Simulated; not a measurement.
**CH₈N₃OTa: a short trajectory**

Aim: follow CH₈N₃OTa for 30 steps with a Langevin thermostat (700 K) and see how far bonds stretch and how energy moves between motion and potential.

Program: an electronic-structure code, Gaussian basis. Level of theory: PBE/def2-SVP. These are calculated values, not measurements.

**1. The relaxed structure**

An earlier PBE0-D4 in a triple-zeta def2 set relaxation fixed the geometry. Ta takes the def2 core potential; no spin-orbit term is included.

SMILES `C[O][Ta](=[NH])([NH2])[NH2]`, 14 atoms, charge 0, spin multiplicity 1.

Atoms are counted from 1 here; the program's logs count them from 0.

Bond lengths: C1–O2 1.393 Å, C1–H7 1.095 Å, C1–H8 1.095 Å, C1–H9 1.095 Å, O2–Ta3 1.901 Å, Ta3–N4 1.773 Å, Ta3–N5 1.996 Å, Ta3–N6 1.996 Å, N4–H10 1.005 Å, N5–H11 1.007 Å, N5–H12 1.010 Å, N6–H13 1.010 Å, N6–H14 1.007 Å. Angles: O2–C1–H7 110.1°, O2–C1–H8 110.1°, O2–C1–H9 111.2°, H7–C1–H8 108.3°, H7–C1–H9 108.5°, H8–C1–H9 108.5°, C1–O2–Ta3 150.3°, O2–Ta3–N4 114.9°, O2–Ta3–N5 108.7°, O2–Ta3–N6 108.7°, N4–Ta3–N5 106.0°, N4–Ta3–N6 106.0°, N5–Ta3–N6 112.7°, Ta3–N4–H10 172.7°, Ta3–N5–H11 125.1°, Ta3–N5–H12 124.9°, H11–N5–H12 110.0°, Ta3–N6–H13 124.9° and more.

Geometry (Å):

```xyz
14
charge 0, multiplicity 1
C    -0.4981   -0.4446    2.4646
O    -0.4464   -0.5078    1.0744
Ta    0.1716    0.1763   -0.5878
N     1.2113    1.6067   -0.4656
N    -1.4063    0.7353   -1.6745
N     1.2695   -1.2266   -1.4876
H    -0.0982   -1.3674    2.8980
H    -1.5350   -0.3287    2.7972
H     0.0857    0.3997    2.8454
H     1.7853    2.4085   -0.2698
H    -1.5135    1.6321   -2.1205
H    -2.1906    0.1411   -1.9015
H     0.9576   -2.1671   -1.6820
H     2.1944   -1.0865   -1.8613
```

**2. Dynamics**

in.yaml

```yaml
crystal:
  periodic: [false, false, false]
  atoms:
    - {symbol: C, position_ang: [-0.498063, -0.444625, 2.464590]}
    - {symbol: O, position_ang: [-0.446413, -0.507795, 1.074402]}
    - {symbol: Ta, position_ang: [0.171564, 0.176253, -0.587820]}
    - {symbol: N, position_ang: [1.211274, 1.606660, -0.465630]}
    - {symbol: N, position_ang: [-1.406325, 0.735283, -1.674516]}
    - {symbol: N, position_ang: [1.269489, -1.226640, -1.487586]}
    - {symbol: H, position_ang: [-0.098234, -1.367409, 2.898016]}
    - {symbol: H, position_ang: [-1.534954, -0.328699, 2.797236]}
    - {symbol: H, position_ang: [0.085669, 0.399698, 2.845367]}
    - {symbol: H, position_ang: [1.785281, 2.408493, -0.269797]}
    - {symbol: H, position_ang: [-1.513476, 1.632129, -2.120490]}
    - {symbol: H, position_ang: [-2.190557, 0.141076, -1.901481]}
    - {symbol: H, position_ang: [0.957576, -2.167139, -1.681996]}
    - {symbol: H, position_ang: [2.194370, -1.086484, -1.861295]}
basis:
  gaussian: {orbitals: def2-SVP}
magnetization: {spin_polarized: true, initial_magnetization: 0}
hamiltonian: {xc: {name: PBE}}
md: {timestep: 1 fs, n_steps: 30, ensemble: nvt_langevin, temperature: 700, initial_velocities: maxwell_boltzmann, friction: 0.01, seed: 577}
```

On the command line:

```bash
$ dft run in.yaml --threads 4 --pin off --events-out ev --progress --plain --max-ram 11315MiB
```

Log, cut to the lines that bear on the results:

```text
Functional definition: PBE
  name "PBE"
  cite "Perdew, Burke & Ernzerhof, Phys. Rev. Lett. 77, 3865 (1996) doi:10.1103/PhysRevLett.77.3865"
  parent pbe
[...]
1585 factors; their error is unknown
[...]
mean field -9226.26203919 eV, -339.0588761554 hartree, gradient 1.1e-5 eV, S^2 0.000000; 0 other end points of the search recorded, 0 dependent functions left out
[...]
reference -9226.26210568 eV, -339.0588785986 hartree; 28, 28 occupied and 114, 114 virtual orbitals, 1585 factors
md step     0: t =     0.00 fs  T =   650.0 K  F+E_penalty+E_count = -9226.26203919 eV  E_kin = 1.176266 eV  (36 SCF iters)
[...]
md step     7: t =     7.00 fs  T =   435.5 K  F+E_penalty+E_count = -9225.66547397 eV  E_kin = 0.788173 eV  (35 SCF iters)
[...]
md step    14: t =    14.00 fs  T =   426.9 K  F+E_penalty+E_count = -9225.60201099 eV  E_kin = 0.772499 eV  (36 SCF iters)
[...]
md step    21: t =    21.00 fs  T =   579.5 K  F+E_penalty+E_count = -9225.64887367 eV  E_kin = 1.048737 eV  (37 SCF iters)
[...]
md step    28: t =    28.00 fs  T =   632.1 K  F+E_penalty+E_count = -9225.64323835 eV  E_kin = 1.143867 eV  (37 SCF iters)
[...]
md step    29: t =    29.00 fs  T =   609.2 K  F+E_penalty+E_count = -9225.59144862 eV  E_kin = 1.102461 eV  (36 SCF iters)
[...]
md step    30: t =    30.00 fs  T =   574.5 K  F+E_penalty+E_count = -9225.47403974 eV  E_kin = 1.039680 eV  (37 SCF iters)
Total energy: -9225.47410628 eV, -339.0299201548 hartree
Atom 0 at    -0.312868    -0.623921     2.521964 Å, force     0.592241    -0.198631     0.933451 eV/Å
Atom 1 at    -0.421101    -0.701655     1.115282 Å, force     0.640495     0.683242    -0.557036 eV/Å
Atom 2 at     0.140337     0.206061    -0.586750 Å, force    -1.318441    -2.864353    -0.701072 eV/Å
Atom 3 at     1.159266     1.616432    -0.327681 Å, force     2.374836     2.729042     0.037513 eV/Å
Atom 4 at    -1.487669     0.897146    -1.712411 Å, force     1.276665    -2.702875     0.703488 eV/Å
Atom 5 at     1.212556    -1.359759    -1.591373 Å, force    -0.932823     1.829655    -0.364638 eV/Å
Atom 6 at    -0.403983    -1.646887     3.068668 Å, force     0.338542     0.921418    -1.042730 eV/Å
Atom 7 at    -1.143220    -0.040912     2.971970 Å, force    -0.215367     0.204650    -0.200270 eV/Å
Atom 8 at     0.648712    -0.100240     2.898342 Å, force    -0.823785    -0.688093    -0.568222 eV/Å
Atom 9 at     1.957586     2.358460    -0.362979 Å, force    -1.773108    -1.602567     0.210465 eV/Å
Atom 10 at    -1.790436     1.818797    -1.973880 Å, force    -0.294698     0.620151    -0.336351 eV/Å
Atom 11 at    -2.040285     0.108260    -2.168988 Å, force     0.458196     1.358617     0.543811 eV/Å
Atom 12 at     1.556802    -2.093077    -1.000590 Å, force     0.161446    -0.898142     0.938265 eV/Å
Atom 13 at     1.793586    -1.458173    -2.450458 Å, force    -0.484199     0.607887     0.403327 eV/Å
Dipole moment:     0.081049     0.003934    -0.051082 e Å
```

Run time: 56 s. Hardware: 4 threads of Intel Xeon 6975P-C, shared host.

**3. Frames and traces**

One row in 2; energies are counted from the first frame:

| time (fs) | T (K) | potential (meV) | Ta3–N6 (Å) |
| --- | --- | --- | --- |
| 0.0 | 650 | 0.0 | 1.996 |
| 2.0 | 506 | 259.0 | 1.962 |
| 4.0 | 450 | 452.1 | 1.931 |
| 6.0 | 444 | 490.2 | 1.910 |
| 8.0 | 466 | 567.8 | 1.902 |
| 10.0 | 581 | 330.4 | 1.907 |
| 12.0 | 436 | 652.6 | 1.922 |
| 14.0 | 427 | 660.0 | 1.940 |
| 16.0 | 442 | 703.3 | 1.962 |
| 18.0 | 491 | 711.9 | 1.986 |
| 20.0 | 620 | 537.4 | 2.012 |
| 22.0 | 606 | 619.7 | 2.037 |
| 24.0 | 678 | 517.0 | 2.061 |
| 26.0 | 613 | 685.4 | 2.087 |
| 28.0 | 632 | 618.8 | 2.118 |
| 30.0 | 575 | 788.0 | 2.147 |

Positions (Å) and forces (eV/Å) at 30.0 fs:

```xyz
14

C    -0.313   -0.624    2.522    0.592   -0.199    0.933
O    -0.421   -0.702    1.115    0.640    0.683   -0.557
Ta    0.140    0.206   -0.587   -1.318   -2.864   -0.701
N     1.159    1.616   -0.328    2.375    2.729    0.038
N    -1.488    0.897   -1.712    1.277   -2.703    0.703
N     1.213   -1.360   -1.591   -0.933    1.830   -0.365
H    -0.404   -1.647    3.069    0.339    0.921   -1.043
H    -1.143   -0.041    2.972   -0.215    0.205   -0.200
H     0.649   -0.100    2.898   -0.824   -0.688   -0.568
H     1.958    2.358   -0.363   -1.773   -1.603    0.210
H    -1.790    1.819   -1.974   -0.295    0.620   -0.336
H    -2.040    0.108   -2.169    0.458    1.359    0.544
H     1.557   -2.093   -1.001    0.161   -0.898    0.938
H     1.794   -1.458   -2.450   -0.484    0.608    0.403
```

**4. Summary of results**

| quantity | value |
| --- | --- |
| length | 30 steps of 1.0 fs |
| temperature, first and last frame | 650, 575 K |
| temperature, second half | mean 578 K, from 393 to 678 K |
| swing of the potential | 830 meV |
| range of Ta3–N6 | 1.902 to 2.147 Å |

What this shows: From 650 K at the start the temperature swings between 393 and 678 K: with 14 atoms it has no steady value yet; energy flows between kinetic and potential parts, and any thermostat adds or takes heat. Ta3–N6 swings most, by 0.25 Å; no bond breaks. A run of 30 fs gives no averages.
